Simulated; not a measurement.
# An interface of AlN on GaN, part 3 of 3

This session takes GaN and sets out to strain AlN to the base's plane, then build the interface, and read its line-up and energy.

DFT PBE, scalar-relativistic, plane waves, PAW. Earlier steps stand in the parts before.

## (6) The substrate alone at its places in the stack

The COD entry's cell or inner coordinates are ideal or old and differ from later refinements, so a difference from it is no clean test against experiment.

File input.yaml:

```yaml
crystal:
  lattice:
    - [3.2184289305, 0.0, 0.0]
    - [0.0, 5.2430304776, 0.0]
    - [0.0, 0.0, 29.6782727237]
  atoms:
    - { symbol: Ga, position: [0.0, 0.973985605, 0.2650686212] }
    - { symbol: "N", position: [0.0, 0.3189630629, 0.2561604109] }
    - { symbol: Ga, position: [0.5, 0.4382634486, 0.2833633345] }
    - { symbol: "N", position: [0.5, 0.813916369, 0.2862585933] }
    - { symbol: Ga, position: [0.5, 0.9458286456, 0.351161055] }
    - { symbol: "N", position: [0.5, 0.3197452448, 0.349380062] }
    - { symbol: Ga, position: [0.0, 0.4391296526, 0.3801559885] }
    - { symbol: "N", position: [0.0, 0.8173361099, 0.3809105693] }
    - { symbol: Ga, position: [0.0, 0.9408999882, 0.4439124727] }
    - { symbol: "N", position: [0.0, 0.3180060767, 0.4433533655] }
    - { symbol: Ga, position: [0.5, 0.439362097, 0.4746455876] }
    - { symbol: "N", position: [0.5, 0.8186707405, 0.4753067243] }
basis:
  ecutwfc: 420
kpoints:
  mp_grid: { grid: [8, 5, 1] }
hamiltonian:
  xc: pbe
scf:
  occupations: { method: gaussian, width: 0.05 }
output:
  forces: true
  stress: true
  eigenvalues: true
efield:
  axis: 3
  dipole_correction: true
  ramp_width: 0.04
```

Started as:

```bash
$ dft run input.yaml --threads 4 --pin off --max-ram 10240MiB --backend cpu --events-out ev --progress --plain --runs-dir out
```

Output (excerpt; [...] marks lines left out):

```text
[...]
SCF converged after 9 iterations
Free energy (F): -25003.727171 eV
[...]
E sigma→0 (E₀):  -25003.727171 eV
Fermi energy:    -0.696408 eV
Dipole field:    D = 0.002964 V/Å  (p = 0.008203 e·Å, saw-weighted, corrected)
Work function:   Φ+ = 4.8286 eV   Φ− = 4.9166 eV
Levels:          The Fermi level and band energies are counted from a zero that moves with the ramp; work functions are not
[...]
  atom   5  Ga     0.00000000    -0.24905612     0.14874320
  atom   6  N      0.00000000    -0.01375457     0.19808690
  atom   7  Ga    -0.00000000     0.50272394    -0.24927023
  atom   8  N     -0.00000000     0.02504875    -0.57171132
[...]
--- Stress (GPa, compression-positive) ---
        0.278493       0.000000       0.000000
        0.000000      -0.931244       0.269088
        0.000000       0.269088      -0.256961
  P = ⅓ Tr σ = -0.3032 GPa (-3.032 kbar)
--- Band table (eV; the first three rows and the last of 15) ---
[...]
```

It took 16 s on 4 threads of Intel Xeon at 2.70GHz, shared host; peak memory 1.2 GiB.

From the log: gap on the mesh 0.63 eV (a mesh can miss band crossings, so it may be none); dipole along +c 0.008 e·Å per cell.

## (7) The film alone at its places in the stack

File input.yaml:

```yaml
crystal:
  lattice:
    - [3.2184289305, 0.0, 0.0]
    - [0.0, 5.2430304776, 0.0]
    - [0.0, 0.0, 29.6782727237]
  atoms:
    - { symbol: Al, position: [0.5, 0.9344642824, 0.536169364] }
    - { symbol: "N", position: [0.5, 0.3074134011, 0.5375423016] }
    - { symbol: "N", position: [1.0, 0.8083299553, 0.5644777079] }
    - { symbol: Al, position: [1.0, 0.4345812261, 0.5654290191] }
    - { symbol: Al, position: [1.0, 0.928654684, 0.6258378036] }
    - { symbol: "N", position: [1.0, 0.3071616314, 0.6264653429] }
    - { symbol: "N", position: [0.5, 0.8070108041, 0.6535830472] }
    - { symbol: Al, position: [0.5, 0.4346173715, 0.6537094989] }
    - { symbol: Al, position: [0.5, 0.9207891901, 0.7174937354] }
    - { symbol: "N", position: [0.5, 0.2990841593, 0.716809452] }
    - { symbol: "N", position: [1.0, 0.7954127808, 0.7402732706] }
    - { symbol: Al, position: [1.0, 0.4553452958, 0.7349728845] }
basis:
  ecutwfc: 420
kpoints:
  mp_grid: { grid: [8, 5, 1] }
hamiltonian:
  xc: pbe
scf:
  occupations: { method: gaussian, width: 0.05 }
output:
  forces: true
  stress: true
  eigenvalues: true
  write_density: true
  write_potential: true
  elf: true
  volumetric_format: npy
efield:
  axis: 3
  dipole_correction: true
  ramp_width: 0.04
```

Started as:

```bash
$ dft run input.yaml --threads 4 --pin off --max-ram 10240MiB --backend cpu --events-out ev --progress --plain --runs-dir out
```

Output:

```text
[... 34 lines left out ...]
SCF 1 converged in 8 iterations: F = -5540.593796 eV  dr2 = 4.79e-8
WARN: The output density's exchange-correlation potential varies sharply where the density is thin. Do not read a vacuum level from v_tot or v_xc, or from such a field of the output density. On a cell that repeats whose density bears no net charge and no dipole along the vacuum's axis use v_es (v_loc + v_h of the components); under efield.dipole_correction with no amplitude use v_es + v_field, which holds any external_charges[].barrier, or the levels of the report's work_function block, which leave it out; under a non-zero efield.amplitude the vacuum is tilted and has no level; on a cell that repeats and bears such a dipole with no correction it is tilted too, and efield.dipole_correction with no amplitude gives each side of its ramp a level where efield: is served; in a cell that repeats whose density bears a net charge (total_charge, or a fill off its count) it is curved and has none; of a slab under crystal.periodic whose density bears no net charge use v_es, which has a level on each side, short of where the two are joined; of another it falls or rises all the way out and has none; of a slab beside external_charges read slab_vacuum_level instead, which it has where they leave it neutral. The grid or the basis barely resolves most such structure, and the values can differ between equally converged runs; as a rule a tighter scf.convergence.dr2_threshold does not remove it. Where the density itself ripples (under the LDA too) a higher basis.ecutwfc lessens it. The files hold the spikes' plane waves up to the density's cutoff. Files: v_tot_of_output_density and the like, and their columns of v_z.tsv (output.write_potential); v_xc_of_output_density and the like, and their columns of v_comp_z.tsv (output.write_potential_components). Measured: with its Gaussian average of σ = 0.25 Å subtracted twice, the exchange-correlation potential is over 0.1 eV at 52 of the grid points where the equally averaged density (valence and model cores) is under 1e-3 e/Å³, and 0.357 eV at the most among them, at an averaged density of 3.8e-7 e/Å³. See output.write_potential in the manual, Limitations
SCF converged after 8 iterations
Free energy (F): -5540.593796 eV
Harris-Foulkes:  -5540.593796 eV  (|F-HF|=8.16e-9)
Internal energy: -5540.593796 eV  (E = F + TS)
E sigma→0 (E₀):  -5540.593796 eV
Fermi energy:    -1.061205 eV
Dipole field:    D = -0.008514 V/Å  (p = -0.023563 e·Å, saw-weighted, corrected)
Work function:   Φ+ = 4.4331 eV   Φ− = 4.1804 eV
Levels:          The Fermi level and band energies are counted from a zero that moves with the ramp; work functions are not
--- Per-component energies (eV) ---
  E_band       = -348.452719
  E_kinetic    = 929.227249
  E_local      = -34929.880784  (includes V_loc(G=0)·N_el)
  E_nonlocal   = 330.420193
  E_hartree    = 17046.487012
  E_xc         = -601.522635
  E_vxc        = -635.104856  (∫ρ·V_xc dr)
  E_paw        = -3567.596416  (= ΣΔE_a)
  E_vpaw       = -136.099484  (= ΣTr[D̂ρ^β])
  E_aug_tail   = 0.000572  (compensation charges beyond the density's cutoff)
  E_efield     = 0.000100  (sawtooth field / dipole correction)
  E_vefield    = 0.015859  (∫n·V_field dr)
  E_ewald      = 15252.270913
  E_smearing   = -0.000000  (= −TS)
  E_closure    = -0.000000  (closes the sum)
  Σ components = -5540.593796   (vs F -5540.593796, Δ=0.00e0)
--- Forces (eV/Å), atoms counted from 1 ---
  atom   1  Al     0.00000000     2.19472872     2.05062006
  atom   2  N      0.00000000    -1.04182336     0.51419740
  atom   3  N     -0.00000000    -0.35110815    -1.35758398
  atom   4  Al    -0.00000000    -1.28537824    -1.65706851
  atom   5  Al     0.00000000     0.57736597     0.22806571
  atom   6  N      0.00000000     0.13268894     0.56690205
  atom   7  N     -0.00000000    -0.02563605    -0.24815736
  atom   8  Al    -0.00000000    -0.24085532    -0.15347016
  atom   9  Al    -0.00000000     0.07324219     0.06116831
  atom  10  N      0.00000000     0.01157572     0.09558480
  atom  11  N     -0.00000000     0.01518227    -0.03922220
  atom  12  Al    -0.00000000    -0.06004183    -0.06088564
  max |Σ_I F_I| component: 1.50e-4 eV/Å
--- Stress (GPa, compression-positive) ---
       -2.500457       0.000000      -0.000000
        0.000000      -4.695524      -0.095013
       -0.000000      -0.095011      -0.508773
  P = ⅓ Tr σ = -2.5683 GPa (-25.683 kbar)
--- Band table (eV; the first three rows and the last of 15) ---
  k-point 0: bands = ["-17.0437", "-16.4431", "-15.6210", "-15.1847", "-14.4041", "-13.8857", "-8.0031", "-7.2163", "-7.0243", "-5.9995", "-5.8422", "-5.0222", "-4.6144", "-4.2383", "-4.1614", "-3.6306", "-3.2668", "-3.2118", "-3.0178", "-2.7299", "-2.6678", "-2.2435", "-1.9986", "-1.8683", "-0.4542", "0.7329", "2.5976", "2.7989", "3.0232", "3.1613", "3.4234", "3.5611", "3.9506", "4.1275", "4.3784", "4.5270"]
  k-point 1: bands = ["-16.9278", "-16.3801", "-15.6077", "-15.3676", "-14.4989", "-13.9696", "-7.6039", "-7.2585", "-6.8466", "-6.2453", "-5.3784", "-4.8621", "-4.5394", "-4.5118", "-4.2041", "-3.6117", "-3.5051", "-3.3136", "-3.1952", "-3.0102", "-2.7239", "-2.2776", "-2.0493", "-1.9164", "-0.1653", "0.9793", "2.4794", "2.8391", "3.0782", "3.1747", "3.4829", "3.7202", "3.9207", "4.2328", "4.4876", "4.7240"]
  k-point 2: bands = ["-16.6215", "-16.3333", "-15.6683", "-15.6336", "-14.6385", "-14.1161", "-7.2672", "-6.8735", "-6.4777", "-6.1743", "-5.2796", "-4.9617", "-4.4607", "-4.3674", "-4.2357", "-4.1681", "-3.5812", "-3.5021", "-3.4896", "-3.3486", "-2.8169", "-2.2456", "-2.1347", "-1.9680", "-0.0396", "1.2923", "2.6097", "3.0150", "3.3708", "3.5135", "3.7628", "4.0015", "4.1692", "4.3979", "4.6132", "4.9517"]
  k-point 14: bands = ["-15.6205", "-15.5805", "-15.1130", "-15.0343", "-14.2304", "-13.5930", "-7.7601", "-7.7043", "-7.4935", "-7.4293", "-7.0357", "-6.6183", "-4.9746", "-4.6483", "-4.2292", "-4.1845", "-3.9457", "-3.9214", "-3.5935", "-3.4674", "-3.3874", "-3.1670", "-2.1102", "-1.6697", "0.7226", "1.6260", "2.8292", "3.0111", "3.2158", "3.4764", "3.9588", "4.0018", "5.4665", "5.4936", "6.3992", "6.4020"]
```

It took 9.5 s on 4 threads of Intel Xeon at 2.70GHz, shared host; peak memory 0.88 GiB.

From the log: gap on the mesh 1.22 eV; ionisation potential 5.04 eV (top face), 4.79 eV (bottom face); electron affinity 3.83 eV (top face), 3.57 eV (bottom face); dipole along +c -0.024 e·Å per cell.

## (8) Line-up and energies

```
                                    quantity                value
               distance across the interface               1.81 Å
slope of the mean potential in base and film  +0.076, -0.067 eV/Å
 excess energy, interface and two free faces            3.41 J/m²
             work of separation, rigid parts            4.47 J/m²
                gap of the stack on the mesh              1.77 eV
```

## (9) What came out

This closing draws on all 3 parts.

| quantity | value |
| --- | --- |
| strain of the film in the plane (xx, yy) | +2.8 %, +4.5 % |
| strain energy of the film | 35 meV/atom |
| excess energy, interface and two free faces (shift (0, 0)) | 3.41 J/m² |
| work of separation, rigid parts (shift (0, 0)) | 4.47 J/m² |
| gap of the stack on the mesh (shift (0, 0)) | 1.77 eV |

The running mean of the potential is not flat in the middle of the layers, so no offset or barrier is read from so thin a stack. Against the base's bulk and the strained film's bulk the cell costs 3.41 J/m² for the interface and two free faces. Pulling the frozen parts apart takes 4.47 J/m². Gaps are read on the k points sampled, so a crossing between them can be missed.
